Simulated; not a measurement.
**CH₄AlClOSi: single points with varied inputs**

How do the results and run time of CH₄AlClOSi respond when the settings are drawn wide?

Program: an electronic-structure code, Gaussian basis. Level of theory: the settings change from run to run. These are calculated values, not measurements.

## 1. The relaxed structure

The geometry comes from an earlier relaxation with PBE0-D4 in a triple-zeta def2 set; it is a stationary point, not always the lowest conformer.

SMILES `[AlH2][C@@H]1O[Si@H]1Cl`, 9 atoms, charge 0, spin multiplicity 1.

Atoms are counted from 1 here; the program's logs count them from 0.

Bond lengths: Al1–C2 1.941 Å, Al1–H6 1.586 Å, Al1–H7 1.583 Å, C2–O3 1.527 Å, C2–Si4 1.810 Å, C2–H8 1.093 Å, O3–Si4 1.634 Å, Si4–Cl5 2.029 Å, Si4–H9 1.471 Å. Angles: C2–Al1–H6 118.1°, C2–Al1–H7 119.2°, H6–Al1–H7 122.6°, Al1–C2–O3 118.0°, Al1–C2–Si4 123.0°, Al1–C2–H8 120.1°, O3–C2–Si4 57.9°, O3–C2–H8 110.0°, Si4–C2–H8 111.8°, C2–O3–Si4 69.8°, C2–Si4–O3 52.3°, C2–Si4–Cl5 121.7°, C2–Si4–H9 125.9°, O3–Si4–Cl5 118.1°, O3–Si4–H9 118.3°, Cl5–Si4–H9 109.0°.

## 2. SPW92/def2-SVP

This run has relativity set to scalar.

File in.yaml:

```yaml
crystal:
  periodic: [false, false, false]
  atoms:
    - {symbol: Al, position_ang: [1.089453, 0.449479, 1.436989]}
    - {symbol: C, position_ang: [-0.488294, 0.302370, 0.315720]}
    - {symbol: O, position_ang: [-1.103850, -1.081794, 0.122120]}
    - {symbol: Si, position_ang: [-0.483466, -0.536892, -1.288317]}
    - {symbol: Cl, position_ang: [-1.774521, -0.019141, -2.765224]}
    - {symbol: H, position_ang: [1.540184, 1.896441, 1.905465]}
    - {symbol: H, position_ang: [1.932651, -0.851769, 1.757992]}
    - {symbol: H, position_ang: [-1.276189, 1.057567, 0.376417]}
    - {symbol: H, position_ang: [0.652535, -1.262564, -1.878363]}
basis:
  gaussian: {orbitals: def2-SVP}
hamiltonian: {xc: {name: SPW92}, pseudopotentials: {relativity: scalar}}
```

Run with:

```console
> dft run in.yaml --threads 4 --pin off --events-out ev --progress --plain --max-ram 10444MiB
```

What it wrote:

```text
Functional definition: SPW92
  name "SPW92"
  cite "Dirac, Proc. Camb. Phil. Soc. 26, 376 (1930) doi:10.1017/S0305004100016108"
  cite "Slater, Phys. Rev. 81, 385 (1951) doi:10.1103/PhysRev.81.385"
  cite "Perdew & Wang, Phys. Rev. B 45, 13244 (1992) doi:10.1103/PhysRevB.45.13244"
  exchange = slater_x
  correlation = pw_c
1117 factors; their error is unknown
mean field evaluation 1: about -30062.2375 eV, gradient 6.0e1 eV
mean field evaluation 2: about -29966.9279 eV, gradient 1.8e2 eV
mean field evaluation 4: about -30070.1185 eV, gradient 2.1e1 eV
mean field evaluation 8: about -30071.0869 eV, gradient 1.1e-1 eV
mean field evaluation 16: about -30071.0110 eV, gradient 2.5e-4 eV
mean field -30071.01099947 eV, -1105.0892713672 hartree, gradient 8.0e-5 eV, S^2 0.000000; 0 other end points of the search recorded, 0 dependent functions left out
reference -30071.01103775 eV, -1105.0892727738 hartree; 31, 31 occupied and 71, 71 virtual orbitals, 1117 factors
Total energy: -30071.01103775 eV, -1105.0892727738 hartree
Relativity: scalar
```

Run time: 0.6 s. Hardware: 4 threads of Arm Neoverse V1, shared host.

## 3. RPBE/cc-pVDZ

Changes to in.yaml since step 2:

```diff
@@ -13,3 +13,4 @@
 basis:
-  gaussian: {orbitals: def2-SVP}
-hamiltonian: {xc: {name: SPW92}, pseudopotentials: {relativity: scalar}}
+  gaussian: {orbitals: cc-pVDZ}
+hamiltonian: {xc: {name: RPBE}}
+output: {forces: true}
```

Launched as before.

What it wrote:

```text
Functional definition: RPBE
  name "RPBE"
  cite "Hammer, Hansen & Nørskov, Phys. Rev. B 59, 7413 (1999) doi:10.1103/PhysRevB.59.7413"
  cite "Perdew, Burke & Ernzerhof, Phys. Rev. Lett. 77, 3865 (1996) doi:10.1103/PhysRevLett.77.3865"
  parameter kappa = 0.804
  parameter beta = 0.06672455060314922
  exchange = rpbe_x(kappa = kappa, mu = beta*pi^2/3)
  correlation = pbe_c(beta = beta)
1302 factors; their error is unknown
mean field evaluation 1: about -30135.5630 eV, gradient 5.8e1 eV
mean field evaluation 2: about -30047.7158 eV, gradient 1.7e2 eV
mean field evaluation 4: about -30143.0248 eV, gradient 1.8e1 eV
mean field evaluation 8: about -30143.7756 eV, gradient 1.1e-1 eV
mean field evaluation 16: about -30143.7081 eV, gradient 2.2e-4 eV
mean field -30143.70806444 eV, -1107.7608392289 hartree, gradient 6.8e-5 eV, S^2 0.000000; 0 other end points of the search recorded, 0 dependent functions left out
the calculation of the forces begins
reference -30143.70811009 eV, -1107.7608409068 hartree; 31, 31 occupied and 71, 71 virtual orbitals, 1302 factors
Total energy: -30143.70811009 eV, -1107.7608409068 hartree
Atom 0 at     1.089453     0.449479     1.436989 Å, force     0.235366     0.020578     0.166039 eV/Å
Atom 1 at    -0.488294     0.302370     0.315720 Å, force     0.142840     0.459080     0.560781 eV/Å
Atom 2 at    -1.103850    -1.081794     0.122120 Å, force    -1.065800    -1.320166     1.850472 eV/Å
Atom 3 at    -0.483466    -0.536892    -1.288317 Å, force     1.215138     0.248488    -1.724871 eV/Å
Atom 4 at    -1.774521    -0.019141    -2.765224 Å, force    -0.735728     0.307081    -0.837664 eV/Å
Atom 5 at     1.540184     1.896441     1.905465 Å, force     0.101362     0.288403     0.098671 eV/Å
Atom 6 at     1.932651    -0.851769     1.757992 Å, force     0.164073    -0.252271     0.070185 eV/Å
Atom 7 at    -1.276189     1.057567     0.376417 Å, force    -0.427808     0.473695     0.003088 eV/Å
Atom 8 at     0.652535    -1.262564    -1.878363 Å, force     0.370557    -0.224890    -0.186700 eV/Å
Dipole moment:     0.152541     0.138968    -0.088227 e Å
```

It took 1.2 s on 4 threads of Arm Neoverse V1, shared host.

Largest force 2.511 eV/Å, dipole 1.08 D.

## 4. PBE/6-31++G**

This run has D3(BJ) with three-body dispersion.

Changes to in.yaml since step 3:

```diff
@@ -13,4 +13,4 @@
 basis:
-  gaussian: {orbitals: cc-pVDZ}
-hamiltonian: {xc: {name: RPBE}}
+  gaussian: {orbitals: "6-31++G**"}
+hamiltonian: {xc: {name: PBE}, dispersion: d3bjatm}
 output: {forces: true}
```

The command is unchanged.

What it wrote:

```text
Functional definition: PBE
  name "PBE"
  cite "Perdew, Burke & Ernzerhof, Phys. Rev. Lett. 77, 3865 (1996) doi:10.1103/PhysRevLett.77.3865"
  parent pbe
  parameter kappa = 0.804
  parameter beta = 0.06672455060314922
  exchange = pbe_x(kappa = kappa, mu = beta*pi^2/3)
  correlation = pbe_c(beta = beta)
1292 factors; their error is unknown
mean field evaluation 1: about -30116.7519 eV, gradient 7.0e1 eV
mean field evaluation 2: about -29989.8427 eV, gradient 2.1e2 eV
mean field evaluation 4: about -30126.9759 eV, gradient 3.1e1 eV
mean field evaluation 8: about -30128.8925 eV, gradient 1.4e-1 eV
mean field evaluation 16: about -30128.8165 eV, gradient 2.6e-4 eV
mean field -30128.81651082 eV, -1107.2135847272 hartree, gradient 1.9e-5 eV, S^2 0.000000; 0 other end points of the search recorded, 0 dependent functions left out
the calculation of the forces begins
reference -30128.81659772 eV, -1107.2135879210 hartree; 31, 31 occupied and 100, 100 virtual orbitals, 1292 factors
Total energy: -30129.03121123 eV, -1107.2214748219 hartree
Atom 0 at     1.089453     0.449479     1.436989 Å, force     0.116268     0.013399     0.096227 eV/Å
Atom 1 at    -0.488294     0.302370     0.315720 Å, force     0.162058     0.392517     0.366231 eV/Å
Atom 2 at    -1.103850    -1.081794     0.122120 Å, force    -0.666003    -0.842882     1.014563 eV/Å
Atom 3 at    -0.483466    -0.536892    -1.288317 Å, force     0.719163     0.104124    -1.065276 eV/Å
Atom 4 at    -1.774521    -0.019141    -2.765224 Å, force    -0.390444     0.162787    -0.439226 eV/Å
Atom 5 at     1.540184     1.896441     1.905465 Å, force     0.050546     0.187661     0.050067 eV/Å
Atom 6 at     1.932651    -0.851769     1.757992 Å, force     0.100651    -0.166962     0.031829 eV/Å
Atom 7 at    -1.276189     1.057567     0.376417 Å, force    -0.266528     0.273056     0.035269 eV/Å
Atom 8 at     0.652535    -1.262564    -1.878363 Å, force     0.174290    -0.123700    -0.089686 eV/Å
Dipole moment:     0.213236     0.168243    -0.081290 e Å
```

Wall time 1.9 s (4 threads of Arm Neoverse V1, shared host).

Largest force 1.478 eV/Å, dipole 1.36 D.

## 5. B97M-V/6-31G

Options: unrestricted orbitals, a grid of angular degree 47, relativity set to none, high accuracy.

Changes to in.yaml since step 4:

```diff
@@ -13,4 +13,6 @@
 basis:
-  gaussian: {orbitals: "6-31++G**"}
-hamiltonian: {xc: {name: PBE}, dispersion: d3bjatm}
+  gaussian: {orbitals: 6-31G, final_grid: {core_spheres: 20, valence_spheres: 16, degree: 47}}
+magnetization: {spin_polarized: true, initial_magnetization: 0}
+hamiltonian: {xc: {name: B97M-V}, pseudopotentials: {relativity: none}}
+accuracy: high
 output: {forces: true}
```

Same command.

What it wrote:

```text
Functional definition: B97M-V
  name "B97M-V"
  cite "Mardirossian & Head-Gordon, J. Chem. Phys. 142, 074111 (2015) doi:10.1063/1.4907719"
  cite "Becke, J. Chem. Phys. 107, 8554 (1997) doi:10.1063/1.475007"
  cite "Vydrov & Van Voorhis, J. Chem. Phys. 133, 244103 (2010) doi:10.1063/1.3521275"
  # Of w^i u^j: cxij and so on, Table III.
  parameter cx00 = 1.000
  parameter cx01 = 1.308
  parameter cx02 = 1.901
  parameter cx10 = 0.416
  parameter cx11 = 3.070
  parameter css00 = 1.000
  parameter css02 = -1.855
  parameter css10 = -5.668
  parameter css32 = -20.497
  parameter css42 = -20.364
  parameter cos00 = 1.000
  parameter cos01 = 1.573
  parameter cos03 = -6.298
  parameter cos10 = 2.535
  parameter cos32 = -6.427
  parameter b = 6.0
  parameter c = 0.01
  gx(w, u) = cx00 + cx01*u + cx02*u^2 + (cx10 + cx11*u)*w
  gss(w, u) = css00 + css02*u^2 + css10*w + (css32*w^3 + css42*w^4)*u^2
  gos(w, u) = cos00 + cos01*u + cos03*u^3 + cos10*w + cos32*w^3*u^2
  exchange = spin_sum(e_x_unif_s*gx(b97_w, b97_u_x))
  correlation = spin_sum(e_c_pw_mod_same_spin*gss(b97_w, b97_u_same))
      + integral(e_c_pw_mod_opposite_spin*gos(b97_w_opposite, b97_u_opposite)) + vv10(b, c)
1602 factors; integrals over basis functions are off by at most 3.9e-9 eV
mean field evaluation 1: about -30127.9406 eV, gradient 3.6e1 eV
mean field evaluation 2: about -30052.7919 eV, gradient 1.1e2 eV
mean field evaluation 4: about -30133.8279 eV, gradient 8.9e0 eV
mean field evaluation 8: about -30134.2556 eV, gradient 1.3e-1 eV
mean field evaluation 16: about -30134.2557 eV, gradient 1.4e-5 eV
mean field -30134.25569606 eV, -1107.4134710979 hartree, gradient 4.4e-8 eV, S^2 0.000000; 0 other end points of the search recorded, 0 dependent functions left out
the calculation of the forces begins
reference -30134.25570343 eV, -1107.4134713690 hartree; 31, 31 occupied and 34, 34 virtual orbitals, 1602 factors
Total energy: -30134.25570343 eV, -1107.4134713690 hartree
Atom 0 at     1.089453     0.449479     1.436989 Å, force     0.057547    -0.025143     0.135001 eV/Å
Atom 1 at    -0.488294     0.302370     0.315720 Å, force     0.242832     1.751292     0.991707 eV/Å
Atom 2 at    -1.103850    -1.081794     0.122120 Å, force    -1.907666    -2.335245     3.160257 eV/Å
Atom 3 at    -0.483466    -0.536892    -1.288317 Å, force     2.827514     0.092659    -2.596585 eV/Å
Atom 4 at    -1.774521    -0.019141    -2.765224 Å, force    -1.552645     0.644024    -1.724360 eV/Å
Atom 5 at     1.540184     1.896441     1.905465 Å, force     0.030680     0.149450     0.040221 eV/Å
Atom 6 at     1.932651    -0.851769     1.757992 Å, force     0.068269    -0.118399     0.002800 eV/Å
Atom 7 at    -1.276189     1.057567     0.376417 Å, force     0.032380    -0.025716     0.083526 eV/Å
Atom 8 at     0.652535    -1.262564    -1.878363 Å, force     0.201090    -0.132922    -0.092567 eV/Å
Dipole moment:     0.362249     0.221835    -0.005035 e Å
```

Run time: 21 s. Hardware: 4 threads of Arm Neoverse V1, shared host.

Largest force 4.368 eV/Å, dipole 2.04 D, ⟨S²⟩ 0.000.

## 6. RPA/def2-TZVP

Set apart from the defaults: unrestricted orbitals, a point charge of -1.00 e beside it, correlated electrons set to all, the search for lower states set to light.

Changes to in.yaml since step 5:

```diff
@@ -13,6 +13,6 @@
 basis:
-  gaussian: {orbitals: 6-31G, final_grid: {core_spheres: 20, valence_spheres: 16, degree: 47}}
+  gaussian: {orbitals: def2-TZVP, point_charges: [{charge: -1.00, position_ang: [4.516, -0.003, -0.016]}]}
 magnetization: {spin_polarized: true, initial_magnetization: 0}
-hamiltonian: {xc: {name: B97M-V}, pseudopotentials: {relativity: none}}
-accuracy: high
-output: {forces: true}
+hamiltonian: {xc: {name: PBE0}}
+correlation: {method: rpa, electrons: all}
+scf: {lower_state_search: light}
```

Same command.

What it wrote:

```text
Functional definition: PBE0
  name "PBE0"
  cite "Adamo & Barone, J. Chem. Phys. 110, 6158 (1999) doi:10.1063/1.478522"
  cite "Perdew, Burke & Ernzerhof, Phys. Rev. Lett. 77, 3865 (1996) doi:10.1103/PhysRevLett.77.3865"
  parent pbe
  parameter a = 0.25
  parameter kappa = 0.804
  parameter beta = 0.06672455060314922
  exchange = (1 - a)*pbe_x(kappa = kappa, mu = beta*pi^2/3) + a*exact_x
  correlation = pbe_c(beta = beta)
1261 factors; integrals over basis functions are off by at most 1.2e-3 eV
mean field evaluation 1: about -30128.1712 eV, gradient 4.1e1 eV
mean field evaluation 2: about -30128.2467 eV, gradient 4.1e1 eV
mean field evaluation 4: about -30134.7597 eV, gradient 1.1e1 eV
mean field evaluation 8: about -30135.2671 eV, gradient 2.6e-1 eV
mean field evaluation 16: about -30135.2674 eV, gradient 6.4e-5 eV
mean field -30135.26737489 eV, -1107.4506496095 hartree, gradient 2.4e-6 eV, S^2 0.000000; 0 other end points of the search recorded, 0 dependent functions left out
reference -30081.79626444 eV, -1105.4856225443 hartree; 31, 31 occupied and 166, 166 virtual orbitals, 1261 factors
Total energy: -30126.83499275 eV, -1107.1407652812 hartree
```

It took 9.5 s on 4 threads of Arm Neoverse V1, shared host; peak memory 0.67 GiB.

⟨S²⟩ 0.000.

(Part 1 of 2 ends here.)
